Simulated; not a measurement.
# InGa3N4: a line through a two-coordinate scan, part 2 of 2

One line of a two-coordinate grid on InGa₃N₄ (P3m1, No. 156; 8 atoms in the cell): amplitude of mode 21 (529 cm⁻¹) is varied, at amplitude of mode 10 (192 cm⁻¹) = 0.094 Å.

DFT PBE, scalar-relativistic, plane waves, PAW.

## 10. Grid point (0.094 Å, 0.122 Å)

Input file input.yaml:

```yaml
crystal:
  lattice:
    - [3.3033186128, 0.0, 0.0]
    - [-1.6516593064, 2.8607578355, 0.0]
    - [0.0, 0.0, 10.8305851611]
  atoms:
    - { symbol: In, position: [-0.0023503814, -0.0047007627, 1.0066929535] }
    - { symbol: Ga, position: [0.6666197495, 0.3332394991, 0.2583032339] }
    - { symbol: Ga, position: [0.666812768, 0.3336255359, 0.7350046629] }
    - { symbol: Ga, position: [-3.41071e-05, -6.82143e-05, 0.4898129079] }
    - { symbol: "N", position: [0.6879896879, 0.3759793758, 0.0826682659] }
    - { symbol: "N", position: [0.6669060088, 0.3338120177, 0.5499606667] }
    - { symbol: "N", position: [-0.0015716338, -0.0031432675, 0.3111061482] }
    - { symbol: "N", position: [-0.0010481494, -0.0020962988, 0.797963703] }
basis:
  ecutwfc: 520.0
kpoints:
  mp_grid: { grid: [12, 12, 4] }
hamiltonian:
  xc: pbe
scf:
  occupations: { method: gaussian, width: 0.05 }
output:
  forces: true
  stress: true
  eigenvalues: true
  write_density: true
  write_potential: true
  elf: true
  volumetric_format: npy
```

On the command line:

```console
$ dft run input.yaml --threads 2 --pin off --max-ram 4096MiB --backend cpu --events-out ev --progress --plain --runs-dir out
```

The program printed:

```text
Warning: RAYON_NUM_THREADS=2 ignored (pool sized by the plan → 2); use --threads N
Engine: dft, aarch64-unknown-linux-gnu
Pseudopotentials: kind: paw
Pseudopotential: In, paw, valence charge 13, recommended cutoff 420 eV (normal), In.paw
Pseudopotential: Ga, paw, valence charge 13, recommended cutoff 420 eV (normal), Ga.paw
Pseudopotential: N, paw, valence charge 5, recommended cutoff 420 eV (normal), N.paw
Functional definition: PBE
  parameter kappa = 0.804
  parameter beta = 0.06672455060314922
  exchange = pbe_x(kappa = kappa, mu = beta*pi^2/3)
  correlation = pbe_c(beta = beta)
Crystal: 8 atoms, lattice volume = 102.349 Å³
Basis set: ecut = 520 eV, 2765 PW (Γ), exchange–correlation on 50×50×162 points (8 copies of the dense FFT grid, shifted against one another)
Bands: 44, of which v1, the nominal top of the filled ones, is band 36 counted from 1 (35 counted from 0)
Symmetry: 2 space group operations
Space group: Cm (ITA 8), of the structure as read, at distance tolerance 4.7e-5 Å
k-points: 164 of 576 (time reversal used)
Non-local potential: In, projectors of the file, l = 0: 2, l = 1: 2, l = 2: 2, l = 3: 2
Non-local potential: Ga, projectors of the file, l = 0: 2, l = 1: 2, l = 2: 3, l = 3: 1
Non-local potential: N, projectors of the file, l = 0: 2, l = 1: 2, l = 2: 1
PAW form: soft (Blöchl's): semilocal exchange-correlation on the pseudo side does not see the compensation charge
PAW one-centre angular grid: In, 590 points (default); XC on 64 Gauss nodes
PAW one-centre angular grid: Ga, 590 points (default); XC on 64 Gauss nodes
PAW one-centre angular grid: N, 110 points (default); XC on 64 Gauss nodes
Initial density: superposition of atomic densities (neutral atoms: chi_scale 0, normalization atom), corrected by the library's trained network
Initial wavefunctions: pseudopotential atomic-orbital guess
Functional: x = pbe(κ = 0.804, μ = 0.2195149727645171), c = pbe(β = 0.06672455060314922)
SCF iter   1: F=—  HF=-18484.670965 eV  |F-HF|=—  |Δ(HF+E_count)|=         —  Δρ=2.59e-3  dr2=1.43e-2  ethr=1.77e-3  ⟨swp⟩=6.6  Hψ=27873  notcnv=0  defer=11
preconditioner: auto → Resta (q_TF=auto, 2.573 Å⁻¹)  ε∞=4.9  [insulator: Δε(μ)=0.726 eV  Ē_g=15.856 eV  σ=0.050 eV  W_gap=1.00  n_scr=38 (ndim 8)  ℏωp=31.1 eV  f_vac=0.011  D(μ)=0.00/eV (n_scr^D=0)  ε∞_Penn≈4.9]
SCF iter   2: F=—  HF=-18484.669316 eV  |F-HF|=—  |Δ(HF+E_count)|=   1.65e-3  Δρ=1.09e-3  dr2=1.64e-3  ethr=1.99e-5  ⟨swp⟩=2.1  Hψ=10685  notcnv=0  defer=172
SCF iter   3: F=—  HF=-18484.669217 eV  |F-HF|=—  |Δ(HF+E_count)|=   9.87e-5  Δρ=4.92e-4  dr2=4.91e-4  ethr=2.27e-6  ⟨swp⟩=2.0  Hψ=8264  notcnv=0  defer=172
SCF iter   4: F=—  HF=-18484.669198 eV  |F-HF|=—  |Δ(HF+E_count)|=   1.86e-5  Δρ=1.60e-4  dr2=3.10e-5  ethr=6.83e-7  ⟨swp⟩=2.0  Hψ=8648  notcnv=0  defer=172
SCF iter   5: F=—  HF=-18484.669149 eV  |F-HF|=—  |Δ(HF+E_count)|=   4.93e-5  Δρ=8.13e-5  dr2=6.58e-6  ethr=4.31e-8  ⟨swp⟩=2.0  Hψ=12157  notcnv=0  defer=172
SCF iter   6: F=—  HF=-18484.669149 eV  |F-HF|=—  |Δ(HF+E_count)|=   9.40e-9  Δρ=2.35e-5  dr2=5.45e-7  ethr=9.14e-9  ⟨swp⟩=2.0  Hψ=12325  notcnv=0  defer=174
SCF iter   7: F=—  HF=-18484.669149 eV  |F-HF|=—  |Δ(HF+E_count)|=   2.74e-7  Δρ=1.19e-5  dr2=1.35e-7  ethr=1.39e-10  ⟨swp⟩=14.1  Hψ=55500  notcnv=0
SCF iter   8: F=-18484.669149 eV  HF=-18484.669149 eV  |F-HF|=8.21e-9  |Δ(HF+E_count)|=   4.03e-8  Δρ=3.78e-6  dr2=1.29e-8  ethr=1.39e-10  ⟨swp⟩=8.9  Hψ=48044  notcnv=0
SCF 1 converged in 8 iterations: F = -18484.669149 eV  dr2 = 1.29e-8
SCF converged after 8 iterations
Free energy (F): -18484.669149 eV
Harris-Foulkes:  -18484.669149 eV  (|F-HF|=8.21e-9)
Internal energy: -18484.669149 eV  (E = F + TS)
E sigma→0 (E₀):  -18484.669149 eV
Fermi energy:    9.757812 eV
--- Per-component energies (eV) ---
  E_band       = -46.517004
  E_kinetic    = 1110.520829
  E_local      = -7384.929695  (includes V_loc(G=0)·N_el)
  E_nonlocal   = 1839.863469
  E_hartree    = 3302.724334
  E_xc         = -658.921045
  E_vxc        = -574.529469  (∫ρ·V_xc dr)
  E_paw        = -10648.024130  (= ΣΔE_a)
  E_vpaw       = -1642.892570  (= ΣTr[D̂ρ^β])
  E_aug_tail   = 0.000009  (compensation charges beyond the density's cutoff)
  E_ewald      = -6045.902921
  E_smearing   = -0.000000  (= −TS)
  E_closure    = -0.000000  (closes the sum)
  Σ components = -18484.669149   (vs F -18484.669149, Δ=0.00e0)
--- Forces (eV/Å), atoms counted from 1 ---
  atom   1  In     0.00000000     2.30336041    -1.66258084
  atom   2  Ga     0.00000000    -0.01121388     0.12103534
  atom   3  Ga     0.00000000    -0.05429041     0.34593746
  atom   4  Ga     0.00000000     0.01688106     0.94112914
  atom   5  N      0.00000000    -2.47730805     0.24654333
  atom   6  N      0.00000000    -0.01776616     0.07446615
  atom   7  N      0.00000000     0.15456091     0.07448531
  atom   8  N      0.00000000     0.08578003    -0.14097792
  max |Σ_I F_I| component: 3.80e-5 eV/Å
--- Stress (GPa, compression-positive) ---
       -2.000205       0.000000       0.000000
        0.000000       5.265525      -2.502470
        0.000000      -2.502471       0.981214
  P = ⅓ Tr σ = 1.4155 GPa (14.155 kbar)
--- Band table (eV; the first three rows and the last of 164) ---
  k-point 0: bands = ["-6.3764", "-5.9857", "-5.6935", "-5.3574", "-4.3720", "-4.3613", "-4.3501", "-4.2591", "-4.2583", "-4.2157", "-4.1964", "-4.1628", "-4.1622", "-4.1012", "-4.0809", "-4.0442", "-4.0358", "-3.9738", "-3.9735", "-3.8622", "-3.7225", "-3.6731", "-3.6657", "-2.5182", "2.6577", "5.3401", "5.6115", "8.0364", "8.1006", "8.6276", "8.6476", "8.8561", "8.9952", "9.0954", "9.3055", "9.3834", "10.1321", "12.5744", "12.6951", "12.8959", "16.1039", "17.5502", "18.0431", "18.4969"]
  k-point 1: bands = ["-6.3690", "-5.9924", "-5.6984", "-5.3580", "-4.3720", "-4.3613", "-4.3459", "-4.2591", "-4.2583", "-4.2110", "-4.1966", "-4.1629", "-4.1622", "-4.1036", "-4.0793", "-4.0480", "-4.0378", "-4.0159", "-3.9735", "-3.9728", "-3.6959", "-3.6657", "-3.4289", "-2.6595", "2.8984", "4.4651", "6.5216", "8.0485", "8.1071", "8.5028", "8.5683", "8.6190", "8.9515", "9.0305", "9.2687", "9.3702", "10.6570", "12.1897", "12.7205", "13.0288", "16.1685", "17.6848", "18.0578", "18.4888"]
  k-point 2: bands = ["-6.3612", "-5.9997", "-5.7032", "-5.3586", "-4.3720", "-4.3614", "-4.3407", "-4.2588", "-4.2582", "-4.2009", "-4.1967", "-4.1632", "-4.1622", "-4.1250", "-4.0846", "-4.0777", "-4.0428", "-4.0400", "-3.9732", "-3.9723", "-3.6952", "-3.6657", "-3.1125", "-2.9276", "3.4107", "3.7134", "7.4027", "7.7001", "8.0633", "8.1139", "8.5077", "8.5934", "9.0333", "9.0646", "9.2233", "9.3551", "11.2578", "11.6840", "12.7232", "13.0944", "16.2327", "17.8106", "18.1920", "18.4670"]
  k-point 163: bands = ["-6.1008", "-5.7499", "-5.4099", "-5.1720", "-4.3135", "-4.2816", "-4.2456", "-4.1897", "-4.1658", "-4.1459", "-4.1343", "-4.0917", "-4.0644", "-4.0398", "-4.0327", "-3.9916", "-3.9667", "-3.8713", "-3.8156", "-3.6756", "-2.9591", "-2.5968", "-2.1819", "-1.6704", "3.3264", "3.6325", "4.1669", "4.5317", "5.4489", "5.7783", "6.1683", "6.6188", "6.9517", "7.0139", "7.8263", "8.0583", "13.7160", "14.6395", "15.0819", "15.2099", "16.2895", "16.4138", "16.5146", "16.6264"]
```

Wall time 78 s (2 threads of Arm Neoverse V1, shared host); peak memory 0.9 GiB.

The maps below are laid out on this run's own conventional cell (a, b, c = 5.722, 3.303, 10.831 Å).

Density in a lattice plane of the grid's cell (edges 5.72 and 10.83 Å, at 0.000 of the third edge), which holds In and Ga and N.

Ten even steps from '0' (0.03 e/Å³) to '9' (47.25 e/Å³):
```
000000000000
000000000000
000000000000
000000000000
000000018100
000000002000
000000000000
000000000000
000000000000
910000000001
100000000000
000000000000
000000000000
000000001000
000000019100
000000000000
000000000000
000000000000
100000000000
210000000001
```
Columns run along the first of these edges and rows up along the second, over one cell in 12 and 20 even steps from the bottom left corner. Atoms in the plane (fractional): In at (1.00, 0.01), Ga at (0.67, 0.26), Ga at (0.67, 0.73), Ga at (1.00, 0.49), N at (0.69, 0.08), N at (0.67, 0.55), N at (1.00, 0.31), N at (1.00, 0.80).

ELF in the same plane.

Ten even steps from ' ' (0.00) to '@' (0.82):
```
..::::..    ........::::
----::              ::--
@@@@++..      ....::**@@
  %%##..    ..::::::##%%
%%@@**..  ..::  ..  ==@@
++==::    ..::..  ..::==
            ::======::  
....      ..++@@@@@@**::
::::..    ..##%%  %%##::
--  ::..  ..**@@@@@@==  
  ..::      ::==++==::..
**++--              ::++
##@@**..    ....::::##@@
..%%##..  ..::..  ..**@@
@@@@++..  ..::  ::  --@@
--::..      ::::..::..::
            --##@@@@++..
::::..      **@@--##%%::
  ::::..  ..++@@**%%==..
    --..  ..--**%%**::  
```
Columns run along the first of these edges and rows up along the second, over one cell in 12 and 20 even steps from the bottom left corner. Atoms in the plane (fractional): In at (1.00, 0.01), Ga at (0.67, 0.26), Ga at (0.67, 0.73), Ga at (1.00, 0.49), N at (0.69, 0.08), N at (0.67, 0.55), N at (1.00, 0.31), N at (1.00, 0.80).

Both are smooth fields of the valence electrons: close to the nuclei they are not physical.

Outside the cores ELF peaks at 0.86 on the N–Ga line, 0.7 Å from N; 0.86 in the shell around N, 0.6 Å from N; 0.83 on the N–In line, 0.7 Å from N.

On the map this point reads 276 meV.

## 11. What came out

The summary covers parts 1 to 2.

```
amplitude of mode 21 (529 cm⁻¹), largest displacement (Å)  step  energy (meV)  slope (meV per Å)  pressure (GPa)  band gap on the k-mesh (eV)  largest force on an atom (eV/Å)
                                                   −0.122     3           235              −1738            1.28                        0.755                             2.11
                                                   −0.061     6           151               −977            0.98                        0.773                             1.60
                                                    0.000     7           120                  0            0.88                        0.795                             1.32
                                                    0.061     9           156               1227            1.00                        0.772                             1.73
                                                    0.122    10           276               2747            1.42                        0.749                             2.84
```

Energies count from the relaxed high-symmetry cell. Slopes come from the forces (and the stress, where the cell changes), not from differences of energies.

| run | outcome |
| --- | --- |
| step 4, run with occupations.method fixed, width left out (against step 3) | converged, 8 SCF cycles |
| step 8, run with scf.algorithm density_mixing (against step 7) | 0.0 meV/atom |

**Reading.** The lowest point of the line is at 0.000 Å, 120 meV from the zero. Energies and slopes round the minimum, fitted together, put the minimum at 0.0000 Å, with a curvature of about 18000 meV per Å². The well is lopsided: two grid steps out, the energy rises by 115 meV towards smaller values and 156 meV towards larger ones. The highest point computed, at 0.122 Å, lies 156 meV above the lowest. This is one cut through a surface in two coordinates; the map's lowest point lies off it.

The gaps are Kohn-Sham values of a semilocal functional, not quasiparticle or optical gaps. Such gaps usually fall short of the measured ones.
